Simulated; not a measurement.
# CH₈AlBSi: a spread of methods and bases, part 2 of 2

Gaussian basis; the settings change from run to run. Earlier steps stand in the parts before.

## 9. revPBE/cc-pVTZ

in.yaml reads:

```yaml
crystal:
  periodic: [false, false, false]
  atoms:
    - {symbol: B, position_ang: [-1.179046, 0.998910, -0.309403]}
    - {symbol: Si, position_ang: [-1.863082, 0.344232, 1.286269]}
    - {symbol: Al, position_ang: [0.692345, 0.068753, 0.314720]}
    - {symbol: C, position_ang: [1.593619, -0.932218, -1.094597]}
    - {symbol: H, position_ang: [-1.532099, 0.604266, -1.377815]}
    - {symbol: H, position_ang: [-0.205877, 1.761811, -0.282576]}
    - {symbol: H, position_ang: [-1.403051, 0.710021, 2.649169]}
    - {symbol: H, position_ang: [-2.852161, -0.760273, 1.337998]}
    - {symbol: H, position_ang: [1.462525, 0.580312, 1.606380]}
    - {symbol: H, position_ang: [1.864187, -1.927160, -0.723113]}
    - {symbol: H, position_ang: [0.974072, -1.063669, -1.983427]}
    - {symbol: H, position_ang: [2.525469, -0.440286, -1.389706]}
basis:
  gaussian: {orbitals: cc-pVTZ}
hamiltonian: {xc: {name: revPBE}}
output: {forces: true}
```

The run is started by

```bash
$ dft run in.yaml --threads 2 --pin off --events-out ev --progress --plain --max-ram 4352MiB
```

Log, shortened:

```text
Functional definition: revPBE
  name "revPBE"
  cite "Zhang & Yang, Phys. Rev. Lett. 80, 890 (1998) doi:10.1103/PhysRevLett.80.890"
  cite "Perdew, Burke & Ernzerhof, Phys. Rev. Lett. 77, 3865 (1996) doi:10.1103/PhysRevLett.77.3865"
[...]
1404 factors; their error is unknown
[...]
mean field -16314.89040264 eV, -599.5611636671 hartree, gradient 3.3e-5 eV, S^2 0.000000; 0 other end points of the search recorded, 0 dependent functions left out
[...]
reference -16314.89046659 eV, -599.5611660172 hartree; 23, 23 occupied and 217, 217 virtual orbitals, 1404 factors
Total energy: -16314.89046659 eV, -599.5611660172 hartree
Atom 0 at    -1.179046     0.998910    -0.309403 Å, force    -0.000662     0.160733    -0.277474 eV/Å
Atom 1 at    -1.863082     0.344232     1.286269 Å, force    -0.160384     0.016661     0.168087 eV/Å
Atom 2 at     0.692345     0.068753     0.314720 Å, force    -0.051730     0.041205     0.148484 eV/Å
Atom 3 at     1.593619    -0.932218    -1.094597 Å, force     0.044096    -0.059200    -0.096644 eV/Å
Atom 4 at    -1.532099     0.604266    -1.377815 Å, force    -0.055701    -0.025101    -0.137378 eV/Å
Atom 5 at    -0.205877     1.761811    -0.282576 Å, force     0.052791     0.118344    -0.021097 eV/Å
Atom 6 at    -1.403051     0.710021     2.649169 Å, force     0.058278     0.045775     0.233075 eV/Å
Atom 7 at    -2.852161    -0.760273     1.337998 Å, force    -0.160170    -0.190305     0.019117 eV/Å
Atom 8 at     1.462525     0.580312     1.606380 Å, force     0.110390     0.056798     0.165854 eV/Å
Atom 9 at     1.864187    -1.927160    -0.723113 Å, force     0.065655    -0.219771     0.070164 eV/Å
Atom 10 at     0.974072    -1.063669    -1.983427 Å, force    -0.110433    -0.043339    -0.199341 eV/Å
Atom 11 at     2.525469    -0.440286    -1.389706 Å, force     0.207870     0.098199    -0.072848 eV/Å
Dipole moment:     0.035095    -0.148481     0.017853 e Å
```

Run time: 4.2 s. Hardware: 2 threads of Arm Neoverse V1, shared host; peak memory 0.47 GiB.

Largest force 0.321 eV/Å, dipole 0.74 D.

## 10. r2SCAN50/cc-pVTZ-DK

Options: relativity set to none.

in.yaml, as its differences from that of step 9:

```diff
@@ -16,4 +16,4 @@
 basis:
-  gaussian: {orbitals: cc-pVTZ}
-hamiltonian: {xc: {name: revPBE}}
+  gaussian: {orbitals: cc-pVTZ-DK}
+hamiltonian: {xc: {name: r2SCAN50}, pseudopotentials: {relativity: none}}
 output: {forces: true}
```

The command is unchanged.

Log, shortened:

```text
Functional definition: r2SCAN50
  name "r2SCAN50"
  cite "Bursch, Neugebauer, Ehlert & Grimme, J. Chem. Phys. 156, 134105 (2022) doi:10.1063/5.0086040"
  cite "Furness, Kaplan, Ning, Perdew & Sun, J. Phys. Chem. Lett. 11, 8208 (2020) doi:10.1021/acs.jpclett.0c02405"
  cite "Furness, Kaplan, Ning, Perdew & Sun, J. Phys. Chem. Lett. 11, 9248 (2020) doi:10.1021/acs.jpclett.0c03077"
  parent r2scan
[...]
1523 factors; their error is unknown
[...]
mean field -16309.06676159 eV, -599.3471488061 hartree, gradient 3.3e-5 eV, S^2 0.000000; 0 other end points of the search recorded, 0 dependent functions left out
[...]
reference -16309.06677063 eV, -599.3471491380 hartree; 23, 23 occupied and 217, 217 virtual orbitals, 1523 factors
WARN: the results are in doubt because the basis set is contracted for relativity, which is off
Total energy: -16309.06677063 eV, -599.3471491380 hartree
[...]
Atom 2 at     0.692345     0.068753     0.314720 Å, force     0.086741    -0.009167     0.011382 eV/Å
Atom 3 at     1.593619    -0.932218    -1.094597 Å, force     0.102427    -0.099223    -0.121715 eV/Å
Atom 4 at    -1.532099     0.604266    -1.377815 Å, force     0.082272     0.064970     0.213043 eV/Å
Atom 5 at    -0.205877     1.761811    -0.282576 Å, force    -0.125632    -0.143584     0.007422 eV/Å
Atom 6 at    -1.403051     0.710021     2.649169 Å, force    -0.063981    -0.036337    -0.175918 eV/Å
Atom 7 at    -2.852161    -0.760273     1.337998 Å, force     0.115469     0.148676    -0.004551 eV/Å
Atom 8 at     1.462525     0.580312     1.606380 Å, force    -0.059732    -0.040965    -0.103298 eV/Å
Atom 9 at     1.864187    -1.927160    -0.723113 Å, force    -0.072493     0.284852    -0.121126 eV/Å
Atom 10 at     0.974072    -1.063669    -1.983427 Å, force     0.193649     0.032745     0.256918 eV/Å
Atom 11 at     2.525469    -0.440286    -1.389706 Å, force    -0.269086    -0.154486     0.074565 eV/Å
Dipole moment:    -0.006380    -0.146888     0.055078 e Å
In doubt: the basis set is contracted for relativity, which is off
```

It took 12 s on 2 threads of Arm Neoverse V1, shared host; peak memory 0.69 GiB.

Largest force 0.323 eV/Å, dipole 0.75 D. The log holds a warning on this run.

## 11. The runs in one table

| level | charge | multiplicity | geometry | functions | energy (eV) | time |
| --- | --- | --- | --- | --- | --- | --- |
| BHLYP/def2-TZVP | 0 | 1 | relaxed | 184 | -16317.494 | 6 s |
| wB97/cc-pVDZ | -1 | 2 | relaxed | 104 | -16315.973 | 61 s |
| wB97M-V/cc-pVTZ-DK | 0 | 1 | relaxed | 240 | -16344.630 | 22 s |
| SPW92/cc-pVDZ | 0 | 1 | relaxed | 104 | -16236.938 | 1.4 s |
| PBE/6-31G | 0 | 1 | scaled | 60 | -16303.784 | 1.1 s |
| B97M-V/aug-pcseg-2 | 0 | 3 | shaken | 376 | -16312.551 | 4.4 min |
| rPW86-PBE/def2-TZVPP | 0 | 1 | shaken | 258 | -16336.336 | 11 s |
| revPBE/cc-pVTZ | 0 | 1 | relaxed | 240 | -16314.890 | 4.2 s |
| r2SCAN50/cc-pVTZ-DK | 0 | 1 | relaxed | 240 | -16309.067 | 12 s |

## 12. Summary of results

What follows sums up all 2 parts.

| quantity | value |
| --- | --- |
| runs | 9 |
| quickest | PBE/6-31G, 1.1 s |
| slowest | B97M-V/aug-pcseg-2, 4.4 min |
| spread of total energies, same state and geometry | 107.7 eV |
| dipole, same state and geometry | 0.74 to 0.89 D |

**Reading.** Run time spans a factor of 238, from PBE/6-31G to B97M-V/aug-pcseg-2. The jobs differ in tasks and options as well as level. Total energies at one charge and spin differ by 108 eV between levels, so only differences within one level mean anything. Some of these runs are scalar-relativistic and others not, which shifts the totals of all-electron atoms past neon by eV; core potentials, where a basis has them, take the core out of the total altogether. At the PBE0-D4/def2-TZVP geometry and in the same state, runs without warnings or point charges leave forces up to 0.64 eV/Å (SPW92/cc-pVDZ), against 19.2 eV/Å where the atoms were moved. At that geometry and state the dipole changes by 21 % between the lowest and highest value.
